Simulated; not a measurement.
# Ionisation of O⁺: one atom, several choices of exchange strength α

How much does the choice of exchange strength α matter for taking an electron from O⁺? Both O⁺ ([He] 2s2 2p3) and O²⁺ ([He] 2s2 2p2) are run for each choice.

Program: a radial shooting solver on a logarithmic mesh, Libxc functionals. Level of theory: scalar-relativistic Kohn-Sham, spin-polarised, spherical densities, point nucleus; open shells are filled with parallel spins first. These are calculated values, not measurements, unless marked.

## Step 1: The atom as given

```
element       : oxygen (Z = 8)
charge        : +1
electrons     : 7
configuration : [He] 2s2 2p3
ion           : O²⁺, [He] 2s2 2p2
choices       : α = 0.563; α = 0.569; α = 0.667; α = 0.724; α = 0.809; α = 0.811; α = 0.963
```

The outer shells:

O⁺
```
[He] core
2s [↑↓]
2p [↑ ][↑ ][↑ ]
```

O²⁺
```
[He] core
2s [↑↓]
2p [↑ ][↑ ][  ]
```

## Step 2: α = 0.563: O⁺

Settings of this run:

```text
Z 8
configuration [He] 2s2 2p3
relativity scalar-relativistic
functional xalpha 0.563
spin polarised
nucleus point
c 137.035999084
```

## Step 3: α = 0.563: O²⁺

Settings of this run:

```text
Z 8
configuration [He] 2s2 2p2
relativity scalar-relativistic
functional xalpha 0.563
spin polarised
nucleus point
c 137.035999084
```

## Step 4: α = 0.569: O⁺

Settings of this run:

```text
Z 8
configuration [He] 2s2 2p3
relativity scalar-relativistic
functional xalpha 0.569
spin polarised
nucleus point
c 137.035999084
```

## Step 5: α = 0.569: O²⁺

Settings of this run:

```text
Z 8
configuration [He] 2s2 2p2
relativity scalar-relativistic
functional xalpha 0.569
spin polarised
nucleus point
c 137.035999084
```

## Step 6: α = 0.667: O⁺

Settings of this run:

```text
Z 8
configuration [He] 2s2 2p3
relativity scalar-relativistic
functional xalpha 0.667
spin polarised
nucleus point
c 137.035999084
```

## Step 7: α = 0.667: O²⁺

Settings of this run:

```text
Z 8
configuration [He] 2s2 2p2
relativity scalar-relativistic
functional xalpha 0.667
spin polarised
nucleus point
c 137.035999084
```

## Step 8: α = 0.724: O⁺

Settings of this run:

```text
Z 8
configuration [He] 2s2 2p3
relativity scalar-relativistic
functional xalpha 0.724
spin polarised
nucleus point
c 137.035999084
```

## Step 9: α = 0.724: O²⁺

Settings of this run:

```text
Z 8
configuration [He] 2s2 2p2
relativity scalar-relativistic
functional xalpha 0.724
spin polarised
nucleus point
c 137.035999084
```

## Step 10: α = 0.809: O⁺

Settings of this run:

```text
Z 8
configuration [He] 2s2 2p3
relativity scalar-relativistic
functional xalpha 0.809
spin polarised
nucleus point
c 137.035999084
```

## Step 11: α = 0.809: O²⁺

Settings of this run:

```text
Z 8
configuration [He] 2s2 2p2
relativity scalar-relativistic
functional xalpha 0.809
spin polarised
nucleus point
c 137.035999084
```

## Step 12: α = 0.811: O⁺

Settings of this run:

```text
Z 8
configuration [He] 2s2 2p3
relativity scalar-relativistic
functional xalpha 0.811
spin polarised
nucleus point
c 137.035999084
```

## Step 13: α = 0.811: O²⁺

Settings of this run:

```text
Z 8
configuration [He] 2s2 2p2
relativity scalar-relativistic
functional xalpha 0.811
spin polarised
nucleus point
c 137.035999084
```

## Step 14: α = 0.963: O⁺

Settings of this run:

```text
Z 8
configuration [He] 2s2 2p3
relativity scalar-relativistic
functional xalpha 0.963
spin polarised
nucleus point
c 137.035999084
```

## Step 15: α = 0.963: O²⁺

Settings of this run:

```text
Z 8
configuration [He] 2s2 2p2
relativity scalar-relativistic
functional xalpha 0.963
spin polarised
nucleus point
c 137.035999084
```

What does the calculation give? Wanted: for each run, exchange strength α; E(O⁺); Δ-SCF; −ε(HOMO); <r> HOMO; error.

The runs gave:

```tsv
exchange strength α	E(O⁺) (hartree)	Δ-SCF (eV)	−ε(HOMO) (eV)	<r> HOMO (bohr)	error (eV)
α = 0.563	-72.52446	31.936	23.071	1.120	-3.19
α = 0.569	-72.58702	32.075	23.200	1.118	-3.05
α = 0.667	-73.61513	34.391	25.350	1.089	-0.73
α = 0.724	-74.21852	35.774	26.642	1.073	+0.65
α = 0.809	-75.12570	37.887	28.624	1.050	+2.77
α = 0.811	-75.14715	37.937	28.672	1.050	+2.82
α = 0.963	-76.79173	41.865	32.384	1.012	+6.74
```

The NIST Atomic Spectra Database lists 35.121 eV (measured). Nearest is α = 0.724 (+0.65 eV off), farthest α = 0.963 (+6.74 eV). The ionisation energies span 9.93 eV, the total energies of O⁺ 116 eV: most of the change in the total cancels in the difference. α = 2/3 is LDA exchange; there is no correlation term. The tabulated value is met near α = 0.70. Open shells are spherical and high-spin; term and fine-structure splittings are not resolved.

**Sources of the measured values.**

From NIST Atomic Spectra Database: ionisation energy of O⁺ 35.1211 eV.

Run times: 14 timed runs behind this needed 0.05 to 0.06 s of wall time each (median 0.06 s), on one thread (processor not recorded).
